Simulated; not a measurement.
# GaP: the γ surface of a lattice plane, part 3 of 3

Aim: map the energy of GaP (R-3m, No. 166; 12 atoms in the cell) over two coordinates, and find its wells, ridges and stiffness.

DFT LDA, scalar-relativistic, plane waves, PAW. Earlier steps stand in the parts before.

## 12. Grid point (6/12, 7/12) of the map's two axes

input.yaml

```yaml
crystal:
  lattice:
    - [-1.8972662909, -3.2861616113, 0.0]
    - [1.8972662909, -3.2861616113, 0.0]
    - [0.1581055242, -3.5600084123, 18.9014731021]
  atoms:
    - { symbol: Ga, position: [0.9486857802, 0.9401334103, 0.1026284396] }
    - { symbol: Ga, position: [0.1153524469, 0.0790222991, 0.4359617729] }
    - { symbol: Ga, position: [0.2820191135, 0.217911188, 0.7692951062] }
    - { symbol: Ga, position: [0.8846642198, 0.8654415897, 0.2306715604] }
    - { symbol: Ga, position: [0.0513308864, 0.0043304786, 0.5640048938] }
    - { symbol: Ga, position: [0.2179975531, 0.1432193675, 0.8973382271] }
    - { symbol: P, position: [0.6376574522, 0.5772670276, 0.7246850955] }
    - { symbol: P, position: [0.3043241189, 0.2994892498, 0.0580184288] }
    - { symbol: P, position: [0.4709907856, 0.4383781387, 0.3913517622] }
    - { symbol: P, position: [0.6956925477, 0.644974639, 0.6086149045] }
    - { symbol: P, position: [-0.1376407856, -0.2161364721, 0.9419482378] }
    - { symbol: P, position: [0.5290258811, 0.5060857502, 0.2752815712] }
basis:
  ecutwfc: 420
kpoints:
  mp_grid: { grid: [8, 8, 2] }
hamiltonian:
  xc: lda
  pseudopotentials: { kind: paw, paw: { folder: soft_1 } }
scf:
  occupations: { method: gaussian, width: 0.05 }
output:
  forces: true
  stress: true
  eigenvalues: true
  write_density: true
  write_potential: true
  elf: true
  volumetric_format: npy
```

Started as:

```bash
$ dft run input.yaml --threads 2 --pin off --max-ram 4096MiB --backend cpu --events-out ev --progress --plain --runs-dir out
```

Standard output:

```text
Warning: <dir> the record states the generating functional pbe (its physics header spells it `PBE`), which answers neither for hamiltonian.xc's functional nor for the lda family's — results may be inconsistent (PPs are generated against a specific XC)
Warning: <dir> the record states the generating functional pbe (its physics header spells it `PBE`), which answers neither for hamiltonian.xc's functional nor for the lda family's — results may be inconsistent (PPs are generated against a specific XC)
Warning: RAYON_NUM_THREADS=2 ignored (pool sized by the plan → 2); use --threads N
Engine: dft, x86_64-unknown-linux-gnu
Pseudopotentials: kind: paw
Pseudopotential: Ga, paw, valence charge 13, recommended cutoff 420 eV (normal), <dir>
Pseudopotential: P, paw, valence charge 5, recommended cutoff 420 eV (normal), <dir>
Functional definition: SPW92
  exchange = slater_x
  correlation = pw_c
Crystal: 12 atoms, lattice volume = 235.691 Å³
Basis set: ecut = 420 eV, 4605 PW (Γ)
Bands: 66, of which v1, the nominal top of the filled ones, is band 54 counted from 1 (53 counted from 0)
Symmetry: 2 space group operations
Space group: P-1 (ITA 2), of the structure as read, at distance tolerance 6.2e-5 Å
k-points: 68 of 128
Non-local potential: Ga, projectors of the file, l = 0: 2, l = 1: 2, l = 2: 3, l = 3: 1
Non-local potential: P, projectors of the file, l = 0: 2, l = 1: 2, l = 2: 1
PAW form: soft (Blöchl's): semilocal exchange-correlation on the pseudo side does not see the compensation charge
PAW frozen core: Ga, regenerated for the run's functional, and the local potential with it (the file was generated under x = pbe(κ = 0.804, μ = 0.2195149727645171), c = pbe(β = 0.06672455060314922))
PAW frozen core: P, regenerated for the run's functional, and the local potential with it (the file was generated under x = pbe(κ = 0.804, μ = 0.2195149727645171), c = pbe(β = 0.06672455060314922))
PAW one-centre angular grid: Ga, 590 points (default); XC on 64 Gauss nodes
PAW one-centre angular grid: P, 110 points (default); XC on 64 Gauss nodes
Initial density: superposition of atomic densities (chi_scale 0.1, normalization cell, long waves kept (reshape's long-wave potential 0.09 eV rms))
Initial wavefunctions: pseudopotential atomic-orbital guess
Functional: x = slater, c = lda
SCF iter   1: F=—  HF=-26600.912669 eV  |F-HF|=—  |Δ(HF+E_count)|=         —  Δρ=4.24e-2  dr2=4.45e0  ethr=3.10e-3  ⟨swp⟩=8.2  Hψ=19319  notcnv=0  defer=51
preconditioner: auto → Kerker (q_TF=auto, 2.396 Å⁻¹)  [metal: Δε(μ)=0.003 eV  Ē_g=13.763 eV  σ=0.050 eV  W_gap=0.03  n_scr=64 (ndim 8)  ℏωp=25.1 eV  f_vac=0.000  D(μ)=4.15/eV (n_scr^D=10)]
SCF iter   2: F=—  HF=-26600.281874 eV  |F-HF|=—  |Δ(HF+E_count)|=   6.31e-1  Δρ=2.62e-2  dr2=2.16e0  ethr=3.10e-3  ⟨swp⟩=1.9  Hψ=5447  notcnv=0  defer=309
SCF iter   3: F=—  HF=-26599.771832 eV  |F-HF|=—  |Δ(HF+E_count)|=   5.10e-1  Δρ=5.21e-3  dr2=3.23e-1  ethr=2.00e-3  ⟨swp⟩=3.0  Hψ=6005  notcnv=0  defer=328
SCF iter   4: F=—  HF=-26599.750427 eV  |F-HF|=—  |Δ(HF+E_count)|=   2.14e-2  Δρ=3.12e-3  dr2=1.65e-1  ethr=2.99e-4  ⟨swp⟩=2.2  Hψ=8367  notcnv=0  defer=328
SCF iter   5: F=—  HF=-26599.731373 eV  |F-HF|=—  |Δ(HF+E_count)|=   1.91e-2  Δρ=1.27e-3  dr2=7.15e-2  ethr=1.53e-4  ⟨swp⟩=3.0  Hψ=7848  notcnv=0  defer=325
SCF iter   6: F=—  HF=-26599.726658 eV  |F-HF|=—  |Δ(HF+E_count)|=   4.72e-3  Δρ=5.15e-4  dr2=1.90e-2  ethr=6.62e-5  ⟨swp⟩=1.4  Hψ=4646  notcnv=0  defer=318
SCF iter   7: F=—  HF=-26599.725455 eV  |F-HF|=—  |Δ(HF+E_count)|=   1.20e-3  Δρ=3.84e-4  dr2=3.19e-3  ethr=1.76e-5  ⟨swp⟩=1.5  Hψ=4595  notcnv=0  defer=315
SCF iter   8: F=—  HF=-26599.725490 eV  |F-HF|=—  |Δ(HF+E_count)|=   3.46e-5  Δρ=3.97e-4  dr2=7.10e-4  ethr=2.96e-6  ⟨swp⟩=2.0  Hψ=7543  notcnv=0  defer=315
SCF iter   9: F=—  HF=-26599.725150 eV  |F-HF|=—  |Δ(HF+E_count)|=   3.39e-4  Δρ=1.07e-4  dr2=1.80e-4  ethr=6.57e-7  ⟨swp⟩=2.0  Hψ=7752  notcnv=0  defer=315
SCF iter  10: F=—  HF=-26599.725135 eV  |F-HF|=—  |Δ(HF+E_count)|=   1.49e-5  Δρ=4.40e-5  dr2=3.71e-5  ethr=1.66e-7  ⟨swp⟩=1.8  Hψ=4301  notcnv=0  defer=315
SCF iter  11: F=—  HF=-26599.725186 eV  |F-HF|=—  |Δ(HF+E_count)|=   5.10e-5  Δρ=1.94e-5  dr2=5.11e-6  ethr=3.44e-8  ⟨swp⟩=2.0  Hψ=4872  notcnv=0  defer=315
SCF iter  12: F=—  HF=-26599.725186 eV  |F-HF|=—  |Δ(HF+E_count)|=   5.23e-7  Δρ=8.43e-6  dr2=6.50e-7  ethr=4.73e-9  ⟨swp⟩=2.0  Hψ=7825  notcnv=0  defer=315
SCF iter  13: F=—  HF=-26599.725186 eV  |F-HF|=—  |Δ(HF+E_count)|=   2.69e-8  Δρ=9.74e-6  dr2=2.15e-7  ethr=6.02e-10  ⟨swp⟩=2.0  Hψ=7834  notcnv=0  defer=315
SCF iter  14: F=-26599.725186 eV  HF=-26599.725186 eV  |F-HF|=3.58e-8  |Δ(HF+E_count)|=   2.17e-7  Δρ=2.60e-6  dr2=5.23e-8  ethr=9.26e-11  ⟨swp⟩=20.4  Hψ=39514  notcnv=0
SCF 1 converged in 14 iterations: F = -26599.725186 eV  dr2 = 5.23e-8
SCF converged after 14 iterations
Free energy (F): -26599.725186 eV
Harris-Foulkes:  -26599.725186 eV  (|F-HF|=3.58e-8)
Internal energy: -26599.720049 eV  (E = F + TS)
E sigma→0 (E₀):  -26599.722617 eV
Entropy (-TS):   -0.005137 eV (-0.428 meV/atom)
Fermi energy:    7.422947 eV
--- Per-component energies (eV) ---
  E_band       = -344.527525
  E_kinetic    = 1089.936092
  E_local      = -10180.294398  (includes V_loc(G=0)·N_el)
  E_nonlocal   = -350.256440
  E_hartree    = 6151.772478
  E_xc         = -814.996147
  E_vxc        = -710.427136  (∫ρ·V_xc dr)
  E_paw        = -14661.202408  (= ΣΔE_a)
  E_vpaw       = -2497.033744  (= ΣTr[D̂ρ^β])
  E_aug_tail   = -0.001277  (compensation charges beyond the density's cutoff)
  E_ewald      = -7845.752946
  E_core_change = 11.074998  (= ΣΔE_core)
  E_smearing   = -0.005137  (= −TS)
  E_closure    = 0.000000  (closes the sum)
  Σ components = -26599.725186   (vs F -26599.725186, Δ=0.00e0)
--- Forces (eV/Å), atoms counted from 1 ---
  atom   1  Ga    -0.09107334    -0.33627166    -0.16174497
  atom   2  Ga    -0.00327417     0.00018202    -0.04520683
  atom   3  Ga    -0.05080474     0.03411830    -0.17125907
  atom   4  Ga     0.05080474    -0.03411830     0.17125907
  atom   5  Ga     0.00327417    -0.00018202     0.04520683
  atom   6  Ga     0.09107334     0.33627166     0.16174497
  atom   7  P      0.00245579    -0.02264882     0.09961238
  atom   8  P      0.45520618     0.35853572    -0.13233738
  atom   9  P      0.00529502    -0.01863094     0.07960851
  atom  10  P     -0.00529502     0.01863094    -0.07960851
  atom  11  P     -0.45520618    -0.35853572     0.13233738
  atom  12  P     -0.00245579     0.02264882    -0.09961238
  max |Σ_I F_I| component: 1.39e-17 eV/Å
--- Stress (GPa, compression-positive) ---
       -1.426369      -0.089806       0.753042
       -0.089806      -0.548812      -0.645100
        0.753042      -0.645100       0.170547
  P = ⅓ Tr σ = -0.6015 GPa (-6.015 kbar)
--- Band table (eV; the first three rows and the last of 68) ---
  k-point 0: bands = ["-7.6810", "-7.5280", "-7.5271", "-7.5201", "-7.5197", "-7.5012", "-7.5010", "-7.4392", "-7.4388", "-7.4217", "-7.4217", "-7.4189", "-7.4188", "-7.3454", "-7.3454", "-7.3428", "-7.3426", "-7.3070", "-7.2943", "-7.2936", "-7.1395", "-7.1366", "-7.1275", "-7.1268", "-7.0666", "-7.0644", "-7.0232", "-7.0230", "-7.0208", "-7.0181", "-6.1313", "-5.9765", "-5.0497", "-4.0101", "-3.8757", "-3.2578", "0.0577", "1.2481", "2.1640", "4.3923", "4.9123", "5.5605", "5.5622", "5.6168", "5.6193", "6.2337", "6.7065", "7.1279", "7.1718", "7.2021", "7.3052", "7.3794", "7.5010", "7.5502", "8.2296", "8.5377", "8.5551", "9.7282", "9.9035", "9.9667", "10.3920", "10.8310", "11.0522", "11.0583", "11.1631", "11.2157"]
  k-point 1: bands = ["-7.6810", "-7.5280", "-7.5271", "-7.5201", "-7.5197", "-7.5012", "-7.5010", "-7.4392", "-7.4388", "-7.4218", "-7.4217", "-7.4189", "-7.4188", "-7.3455", "-7.3453", "-7.3429", "-7.3426", "-7.3070", "-7.2943", "-7.2936", "-7.1395", "-7.1366", "-7.1275", "-7.1268", "-7.0660", "-7.0650", "-7.0232", "-7.0230", "-7.0208", "-7.0181", "-6.1273", "-5.9832", "-5.0334", "-4.1688", "-3.5952", "-3.4039", "0.2359", "0.8312", "2.8458", "3.4375", "5.5601", "5.5622", "5.6174", "5.6192", "5.8690", "6.2089", "6.7148", "6.7373", "7.1103", "7.1606", "7.2577", "7.3141", "7.3258", "7.5352", "8.5166", "8.5550", "8.8023", "9.4918", "9.8905", "9.9904", "10.4915", "10.8388", "11.0319", "11.0574", "11.1973", "11.3162"]
  k-point 2: bands = ["-7.6763", "-7.5391", "-7.5278", "-7.5232", "-7.5190", "-7.5166", "-7.4926", "-7.4432", "-7.4363", "-7.4356", "-7.4339", "-7.4133", "-7.4133", "-7.3476", "-7.3470", "-7.3439", "-7.3438", "-7.3134", "-7.2949", "-7.2738", "-7.1532", "-7.1512", "-7.1241", "-7.1232", "-7.0509", "-7.0485", "-7.0249", "-7.0237", "-7.0201", "-7.0165", "-5.9600", "-5.8136", "-4.8551", "-3.8458", "-3.6766", "-3.1006", "0.1583", "1.2549", "2.2992", "3.9202", "4.4765", "4.5260", "4.8664", "5.2743", "5.3480", "5.3774", "5.9197", "6.0835", "6.2745", "6.6146", "6.7246", "6.9588", "7.0709", "7.6432", "8.7600", "9.4108", "9.4687", "9.8909", "10.2290", "10.4343", "10.6843", "10.9080", "11.2535", "11.2866", "11.3782", "11.5273"]
  k-point 67: bands = ["-7.6535", "-7.6340", "-7.5973", "-7.5263", "-7.5238", "-7.5180", "-7.4734", "-7.4715", "-7.4665", "-7.4438", "-7.3960", "-7.3950", "-7.3945", "-7.3736", "-7.3688", "-7.3333", "-7.3222", "-7.3218", "-7.2987", "-7.2217", "-7.2013", "-7.1998", "-7.0978", "-7.0948", "-7.0610", "-7.0494", "-7.0167", "-7.0134", "-6.9699", "-6.9632", "-4.5733", "-4.5451", "-3.1655", "-1.9372", "-1.9011", "-1.7573", "-0.2142", "-0.0324", "0.1665", "0.4909", "1.2710", "1.5134", "2.7849", "3.1332", "4.1500", "4.2900", "4.5458", "4.8414", "5.0401", "5.1589", "5.5253", "5.9243", "6.1521", "6.8763", "7.0728", "8.5179", "8.6946", "8.8475", "9.3883", "9.5131", "10.1153", "10.4746", "10.5875", "11.2911", "11.5027", "11.7794"]
```

It took 25 s on 2 threads of Intel Xeon 6975P-C (Granite Rapids), shared host; peak memory 0.98 GiB.

Density in a lattice plane of the grid's cell (edges 3.79 and 19.23 Å, at 0.282 of the third edge), which holds Ga and P.

Values in e/Å³, 12 rows by 6 columns:
```
2.44 4.63 0.36 0.16 0.16 0.29
0.26 0.43 0.25 0.08 0.04 0.08
0.44 7.24 4.11 0.37 0.26 0.26
0.06 0.03 0.03 0.04 0.08 0.10
0.42 0.12 0.05 0.07 0.24 0.61
0.25 0.12 0.04 0.03 0.08 0.21
1.82 0.66 0.60 0.64 0.62 0.57
0.04 0.04 0.12 0.30 0.29 0.11
0.08 0.04 0.11 0.40 0.63 0.32
0.05 0.04 0.03 0.05 0.08 0.08
0.38 0.70 0.56 0.58 0.27 0.24
0.07 0.17 0.30 0.23 0.09 0.05
```
Columns run along the first of these edges and rows up along the second, over one cell in 6 and 12 even steps from the bottom left corner. Atoms in the plane (fractional): Ga at (0.22, 0.77), P at (0.30, 0.06).

ELF in the same plane.

Values, 12 rows by 6 columns:
```
0.12 0.10 0.28 0.41 0.42 0.30
0.61 0.61 0.59 0.22 0.04 0.25
0.30 0.06 0.11 0.39 0.65 0.65
0.09 0.03 0.03 0.05 0.13 0.18
0.34 0.21 0.06 0.11 0.32 0.34
0.62 0.43 0.08 0.04 0.29 0.60
0.16 0.33 0.86 0.76 0.88 0.38
0.04 0.05 0.24 0.56 0.56 0.23
0.20 0.04 0.31 0.78 0.88 0.73
0.09 0.05 0.05 0.12 0.27 0.24
0.74 0.72 0.32 0.84 0.42 0.27
0.09 0.41 0.70 0.60 0.18 0.04
```
Columns run along the first of these edges and rows up along the second, over one cell in 6 and 12 even steps from the bottom left corner. Atoms in the plane (fractional): Ga at (0.22, 0.77), P at (0.30, 0.06).

Both are smooth fields of the valence electrons: close to the nuclei they are not physical.

Outside the cores ELF peaks at 0.92 on the P–Ga line, 0.9 Å from P; 0.89 on the P–P line, 1.0 Å from P; 0.82 in the shell around P, 0.8 Å from P.

That is 1.80 J/m² from the zero.

## 13. All points together

31 points were computed, 113 more follow by symmetry. Energies in J/m², from the perfect crystal:

```csv
"slide along a2 ↓, slide along a1 →",0/12,1/12,2/12,3/12,4/12,5/12,6/12,7/12,8/12,9/12,10/12,11/12
11/12,0.07,0.07,0.22,0.54,1.00,1.47,1.80,1.80,1.47,1.00,0.54,0.22
10/12,0.30,0.23,0.30,0.54,0.91,1.34,1.71,1.85,1.71,1.34,0.91,0.54
9/12,0.72,0.56,0.56,0.72,1.00,1.34,1.68,1.89,1.89,1.68,1.34,1.00
8/12,1.23,1.06,1.00,1.06,1.23,1.47,1.71,1.89,1.95,1.89,1.71,1.47
7/12,1.69,1.59,1.52,1.52,1.59,1.69,1.80,1.85,1.89,1.89,1.85,1.80
6/12,1.88,1.94,1.98,1.99,1.98,1.94,1.88,1.80,1.71,1.68,1.71,1.80
5/12,1.69,1.94,2.16,2.29,2.29,2.16,1.94,1.69,1.47,1.34,1.34,1.47
4/12,1.23,1.59,1.98,2.29,2.45,2.29,1.98,1.59,1.23,1.00,0.91,1.00
3/12,0.72,1.06,1.52,1.99,2.29,2.29,1.99,1.52,1.06,0.72,0.54,0.54
2/12,0.30,0.56,1.00,1.52,1.98,2.16,1.98,1.52,1.00,0.56,0.30,0.22
1/12,0.07,0.23,0.56,1.06,1.59,1.94,1.94,1.59,1.06,0.56,0.23,0.07
0/12,0.00,0.07,0.30,0.72,1.23,1.69,1.88,1.69,1.23,0.72,0.30,0.07
```

On the same grid, largest force on an atom (eV/Å):

| slide along a2 ↓, slide along a1 → | 0/12 | 1/12 | 2/12 | 3/12 | 4/12 | 5/12 | 6/12 | 7/12 | 8/12 | 9/12 | 10/12 | 11/12 |
| --- | --- | --- | --- | --- | --- | --- | --- | --- | --- | --- | --- | --- |
| 11/12 | 0.43 | 0.43 | 0.88 | 1.38 | 1.55 | 1.23 | 0.59 | 0.59 | 1.23 | 1.55 | 1.38 | 0.88 |
| 10/12 | 1.00 | 0.80 | 1.00 | 1.38 | 1.57 | 1.40 | 1.01 | 0.45 | 1.01 | 1.40 | 1.57 | 1.38 |
| 9/12 | 1.45 | 1.28 | 1.28 | 1.45 | 1.55 | 1.40 | 1.16 | 0.51 | 0.51 | 1.16 | 1.40 | 1.55 |
| 8/12 | 1.41 | 1.44 | 1.47 | 1.44 | 1.41 | 1.23 | 1.01 | 0.51 | 0.28 | 0.51 | 1.01 | 1.23 |
| 7/12 | 0.91 | 1.16 | 1.31 | 1.31 | 1.16 | 0.91 | 0.59 | 0.45 | 0.51 | 0.51 | 0.45 | 0.59 |
| 6/12 | 0.39 | 0.47 | 0.80 | 0.96 | 0.80 | 0.47 | 0.39 | 0.59 | 1.01 | 1.16 | 1.01 | 0.59 |
| 5/12 | 0.91 | 0.47 | 0.41 | 0.63 | 0.63 | 0.41 | 0.47 | 0.91 | 1.23 | 1.40 | 1.40 | 1.23 |
| 4/12 | 1.41 | 1.16 | 0.80 | 0.63 | 0.66 | 0.63 | 0.80 | 1.16 | 1.41 | 1.55 | 1.57 | 1.55 |
| 3/12 | 1.45 | 1.44 | 1.31 | 0.96 | 0.63 | 0.63 | 0.96 | 1.31 | 1.44 | 1.45 | 1.38 | 1.38 |
| 2/12 | 1.00 | 1.28 | 1.47 | 1.31 | 0.80 | 0.41 | 0.80 | 1.31 | 1.47 | 1.28 | 1.00 | 0.88 |
| 1/12 | 0.43 | 0.80 | 1.28 | 1.44 | 1.16 | 0.47 | 0.47 | 1.16 | 1.44 | 1.28 | 0.80 | 0.43 |
| 0/12 | 0.00 | 0.43 | 1.00 | 1.45 | 1.41 | 0.91 | 0.39 | 0.91 | 1.41 | 1.45 | 1.00 | 0.43 |

The band gap on the k-mesh (eV) at each point:

| slide along a2 ↓, slide along a1 → | 0/12 | 1/12 | 2/12 | 3/12 | 4/12 | 5/12 | 6/12 | 7/12 | 8/12 | 9/12 | 10/12 | 11/12 |
| --- | --- | --- | --- | --- | --- | --- | --- | --- | --- | --- | --- | --- |
| 11/12 | 0.47 | 0.47 | 0.26 | 0.00 | 0.00 | 0.00 | 0.00 | 0.00 | 0.00 | 0.00 | 0.00 | 0.26 |
| 10/12 | 0.19 | 0.38 | 0.19 | 0.00 | 0.00 | 0.00 | 0.00 | 0.00 | 0.00 | 0.00 | 0.00 | 0.00 |
| 9/12 | 0.00 | 0.10 | 0.10 | 0.00 | 0.00 | 0.00 | 0.00 | 0.00 | 0.00 | 0.00 | 0.00 | 0.00 |
| 8/12 | 0.00 | 0.00 | 0.00 | 0.00 | 0.00 | 0.00 | 0.00 | 0.00 | 0.00 | 0.00 | 0.00 | 0.00 |
| 7/12 | 0.00 | 0.00 | 0.00 | 0.00 | 0.00 | 0.00 | 0.00 | 0.00 | 0.00 | 0.00 | 0.00 | 0.00 |
| 6/12 | 0.00 | 0.00 | 0.00 | 0.00 | 0.00 | 0.00 | 0.00 | 0.00 | 0.00 | 0.00 | 0.00 | 0.00 |
| 5/12 | 0.00 | 0.00 | 0.00 | 0.00 | 0.00 | 0.00 | 0.00 | 0.00 | 0.00 | 0.00 | 0.00 | 0.00 |
| 4/12 | 0.00 | 0.00 | 0.00 | 0.00 | 0.00 | 0.00 | 0.00 | 0.00 | 0.00 | 0.00 | 0.00 | 0.00 |
| 3/12 | 0.00 | 0.00 | 0.00 | 0.00 | 0.00 | 0.00 | 0.00 | 0.00 | 0.00 | 0.00 | 0.00 | 0.00 |
| 2/12 | 0.19 | 0.10 | 0.00 | 0.00 | 0.00 | 0.00 | 0.00 | 0.00 | 0.00 | 0.10 | 0.19 | 0.26 |
| 1/12 | 0.47 | 0.38 | 0.10 | 0.00 | 0.00 | 0.00 | 0.00 | 0.00 | 0.00 | 0.10 | 0.38 | 0.47 |
| 0/12 | 0.65 | 0.47 | 0.19 | 0.00 | 0.00 | 0.00 | 0.00 | 0.00 | 0.00 | 0.00 | 0.19 | 0.47 |

Energy (J/m²) at eleven even steps along the easiest path on the interpolated surface, from (0/12, 0/12) of the map's two axes: 0.00, 0.08, 0.30, 0.74, 1.29, 1.78, 1.72, 1.06, 0.49, 0.13, 0.00.

## 14. What came out

What follows sums up all 3 parts.

```
                                              quantity                                                                                                                value
                                          lowest point                                                                        (0/12, 0/12) of the map's two axes, 0.00 J/m²
                                highest computed point                                                       (4/12, 4/12) of the map's two axes, 2.45 J/m² above the lowest
                       largest force on an atom (eV/Å)  0.00 at (0/12, 0/12) of the map's two axes to 1.57 at (4/12, 10/12) of the map's two axes; 0.00 at the lowest point
                           band gap on the k-mesh (eV)   0.00 at (0/12, 3/12) of the map's two axes to 0.65 at (0/12, 0/12) of the map's two axes; 0.65 at the lowest point
                                   time for all points                                                                                    9.1 min on 2 threads, shared host
step 6, run with xc_grid 3, xc revpbe (against step 5)                     converged; the pressure goes from -0.7 to 6.4 GPa; the largest force goes from 1.01 to 1.09 eV/Å
```

The lowest computed point is at (0/12, 0/12) of the map's two axes, which is the perfect crystal itself. The grid shows no well of another kind. The highest computed point, (4/12, 4/12) of the map's two axes, lies 2.45 J/m² above the lowest. On the interpolated surface the easiest way out of the lowest well to its copy in the next cell or period passes a barrier of about 1.8 J/m². The gap closes in part of the range.

These are semilocal Kohn-Sham gaps, which aren't the measured quantity. Such gaps usually fall short of the measured ones.
